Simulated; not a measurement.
**FH6HfN3: a short trajectory**

What does FH6HfN3 do in its first 100 fs with a Langevin thermostat, with the temperature set to 300 K?

Method: PBE/def2-SVP with D3(BJ) with three-body dispersion; program: unnamed code, Gaussian basis.

### Step 1. Structure used throughout

The structure was relaxed beforehand with PBE0-D4 in a triple-zeta def2 set. Hf takes the def2 core potential; no spin-orbit term is included.

SMILES `[NH2][Hf]([NH2])([NH2])[F]`, 11 atoms, charge 0, spin multiplicity 1.

Atoms are counted from 1 here; the program's logs count them from 0.

Bond lengths: N1–Hf2 2.037 Å, N1–H6 1.010 Å, N1–H7 1.011 Å, Hf2–N3 2.037 Å, Hf2–N4 2.037 Å, Hf2–F5 1.930 Å, N3–H8 1.010 Å, N3–H9 1.011 Å, N4–H10 1.011 Å, N4–H11 1.010 Å. Angles: Hf2–N1–H6 125.4°, Hf2–N1–H7 125.6°, H6–N1–H7 108.7°, N1–Hf2–N3 107.4°, N1–Hf2–N4 107.4°, N1–Hf2–F5 111.5°, N3–Hf2–N4 107.3°, N3–Hf2–F5 111.5°, N4–Hf2–F5 111.5°, Hf2–N3–H8 125.4°, Hf2–N3–H9 125.6°, H8–N3–H9 108.7°, Hf2–N4–H10 125.6°, Hf2–N4–H11 125.4°, H10–N4–H11 108.7°.

Coordinates:

| atom | x (Å) | y (Å) | z (Å) |
| --- | --- | --- | --- |
| N1 | -1.6540 | 0.9142 | -0.2556 |
| Hf2 | 0.2950 | 0.4373 | 0.0974 |
| N3 | 0.3290 | -0.8531 | 1.6734 |
| N4 | 0.9773 | -0.5766 | -1.5326 |
| F5 | 1.3564 | 2.0107 | 0.4477 |
| H6 | -2.4524 | 0.4632 | 0.1670 |
| H7 | -1.9780 | 1.6986 | -0.8046 |
| H8 | 0.4954 | -1.8471 | 1.6121 |
| H9 | 0.2778 | -0.5929 | 2.6488 |
| H10 | 1.9485 | -0.7375 | -1.7618 |
| H11 | 0.4050 | -0.9168 | -2.2917 |

### Step 2. The run

in.yaml reads:

```yaml
crystal:
  periodic: [false, false, false]
  atoms:
    - {symbol: N, position_ang: [-1.653975, 0.914240, -0.255556]}
    - {symbol: Hf, position_ang: [0.294963, 0.437315, 0.097373]}
    - {symbol: N, position_ang: [0.328974, -0.853139, 1.673440]}
    - {symbol: N, position_ang: [0.977287, -0.576552, -1.532647]}
    - {symbol: F, position_ang: [1.356442, 2.010727, 0.447671]}
    - {symbol: H, position_ang: [-2.452384, 0.463169, 0.166961]}
    - {symbol: H, position_ang: [-1.978045, 1.698624, -0.804575]}
    - {symbol: H, position_ang: [0.495425, -1.847111, 1.612060]}
    - {symbol: H, position_ang: [0.277789, -0.592904, 2.648806]}
    - {symbol: H, position_ang: [1.948495, -0.737522, -1.761843]}
    - {symbol: H, position_ang: [0.405018, -0.916839, -2.291700]}
basis:
  gaussian: {orbitals: def2-SVP}
hamiltonian: {xc: {name: PBE}, dispersion: d3bjatm}
md: {timestep: 2 fs, n_steps: 50, ensemble: nvt_langevin, temperature: 300, initial_velocities: maxwell_boltzmann, friction: 0.01, seed: 599}
```

Launch:

```bash
dft run in.yaml --threads 4 --pin off --events-out ev --progress --plain --max-ram 10444MiB
```

Output, cut to the lines that bear on the results:

```text
Functional definition: PBE
  name "PBE"
  cite "Perdew, Burke & Ernzerhof, Phys. Rev. Lett. 77, 3865 (1996) doi:10.1103/PhysRevLett.77.3865"
  parent pbe
[...]
1326 factors; their error is unknown
[...]
mean field -8583.86183188 eV, -315.4511039711 hartree, gradient 4.2e-5 eV, S^2 0.000000; 0 other end points of the search recorded, 0 dependent functions left out
[...]
reference -8583.86191594 eV, -315.4511070602 hartree; 24, 24 occupied and 94, 94 virtual orbitals, 1326 factors
md step     0: t =     0.00 fs  T =   272.7 K  F+E_penalty+E_count = -8584.05144240 eV  E_kin = 0.387780 eV  (26 SCF iters)
[...]
md step    12: t =    24.00 fs  T =   215.9 K  F+E_penalty+E_count = -8583.99202422 eV  E_kin = 0.306955 eV  (28 SCF iters, 3 dispersion substeps)
[...]
md step    24: t =    48.00 fs  T =   140.6 K  F+E_penalty+E_count = -8583.81470591 eV  E_kin = 0.199927 eV  (30 SCF iters, 3 dispersion substeps)
[...]
md step    36: t =    72.00 fs  T =   199.8 K  F+E_penalty+E_count = -8583.87560755 eV  E_kin = 0.284156 eV  (28 SCF iters, 3 dispersion substeps)
[...]
md step    48: t =    96.00 fs  T =   141.3 K  F+E_penalty+E_count = -8583.75995502 eV  E_kin = 0.200888 eV  (29 SCF iters, 3 dispersion substeps)
[...]
md step    49: t =    98.00 fs  T =   116.0 K  F+E_penalty+E_count = -8583.68223653 eV  E_kin = 0.164993 eV  (28 SCF iters, 3 dispersion substeps)
[...]
md step    50: t =   100.00 fs  T =   145.8 K  F+E_penalty+E_count = -8583.73041034 eV  E_kin = 0.207275 eV  (50 SCF iters, 3 dispersion substeps)
Total energy: -8583.73049303 eV, -315.4462773572 hartree
Atom 0 at    -1.682714     0.729201    -0.362093 Å, force     0.322027    -0.281584     0.689054 eV/Å
Atom 1 at     0.279806     0.465717     0.115756 Å, force    -0.297362     0.298960     0.862828 eV/Å
Atom 2 at     0.401804    -1.011320     1.554910 Å, force    -0.536443     0.545399    -1.151785 eV/Å
Atom 3 at     0.715587    -0.480912    -1.568559 Å, force     0.261988    -1.302626    -2.038860 eV/Å
Atom 4 at     1.225269     2.141349     0.459098 Å, force     0.179583    -0.080392     0.006291 eV/Å
Atom 5 at    -2.451352     0.405283     0.233339 Å, force    -0.285454     0.250749    -0.381950 eV/Å
Atom 6 at    -1.942798     1.197405    -1.229667 Å, force    -0.505681     0.059549    -0.000007 eV/Å
Atom 7 at     0.201021    -1.994127     1.309161 Å, force     0.357575     0.254554     0.609642 eV/Å
Atom 8 at     0.840148    -0.830933     2.447718 Å, force     0.126754    -0.516358     0.712127 eV/Å
Atom 9 at     1.557809    -0.562398    -2.174387 Å, force    -0.481122     0.033726     0.367077 eV/Å
Atom 10 at    -0.029128    -1.123848    -1.956233 Å, force     0.858135     0.738023     0.325584 eV/Å
Dipole moment:    -0.155846    -0.497030    -0.154130 e Å
```


### Step 3. Frames and traces

Every 4 steps, with energies from the start:

| time (fs) | T (K) | potential (meV) | Hf2–N4 (Å) |
| --- | --- | --- | --- |
| 0.0 | 273 | 0.0 | 2.037 |
| 8.0 | 172 | 155.0 | 2.090 |
| 16.0 | 84 | 225.9 | 2.113 |
| 24.0 | 216 | 59.4 | 2.062 |
| 32.0 | 167 | 117.7 | 2.014 |
| 40.0 | 69 | 257.9 | 1.994 |
| 48.0 | 141 | 236.7 | 2.018 |
| 56.0 | 167 | 227.8 | 2.079 |
| 64.0 | 152 | 248.1 | 2.119 |
| 72.0 | 200 | 175.8 | 2.108 |
| 80.0 | 245 | 140.2 | 2.083 |
| 88.0 | 206 | 214.6 | 2.029 |
| 96.0 | 141 | 291.5 | 1.980 |

Positions (Å) and forces (eV/Å) at 100.0 fs:

```xyz
11

N    -1.683    0.729   -0.362    0.322   -0.282    0.689
Hf    0.280    0.466    0.116   -0.297    0.299    0.863
N     0.402   -1.011    1.555   -0.536    0.545   -1.152
N     0.716   -0.481   -1.569    0.262   -1.303   -2.039
F     1.225    2.141    0.459    0.180   -0.080    0.006
H    -2.451    0.405    0.233   -0.285    0.251   -0.382
H    -1.943    1.197   -1.230   -0.506    0.060    0.000
H     0.201   -1.994    1.309    0.358    0.255    0.610
H     0.840   -0.831    2.448    0.127   -0.516    0.712
H     1.558   -0.562   -2.174   -0.481    0.034    0.367
H    -0.029   -1.124   -1.956    0.858    0.738    0.326
```

### Step 4. Results

```
                         quantity                          value
                           length             50 steps of 2.0 fs
temperature, first and last frame                     273, 146 K
         temperature, second half  mean 180 K, from 116 to 245 K
           swing of the potential                        369 meV
                  range of Hf2–N4               1.979 to 2.119 Å
```

What this shows: The temperature starts at 273 K and ranges from 69 to 273 K; in so small a system it swings widely. Hf2–N4 swings most, by 0.14 Å; no bond breaks. A run of 100 fs gives no averages.

Time and hardware: a run of the calculation behind this (11 atoms in its input) took 63 s of wall time on 4 threads of Arm Neoverse V2. The host was shared with other jobs. The program was a development build.
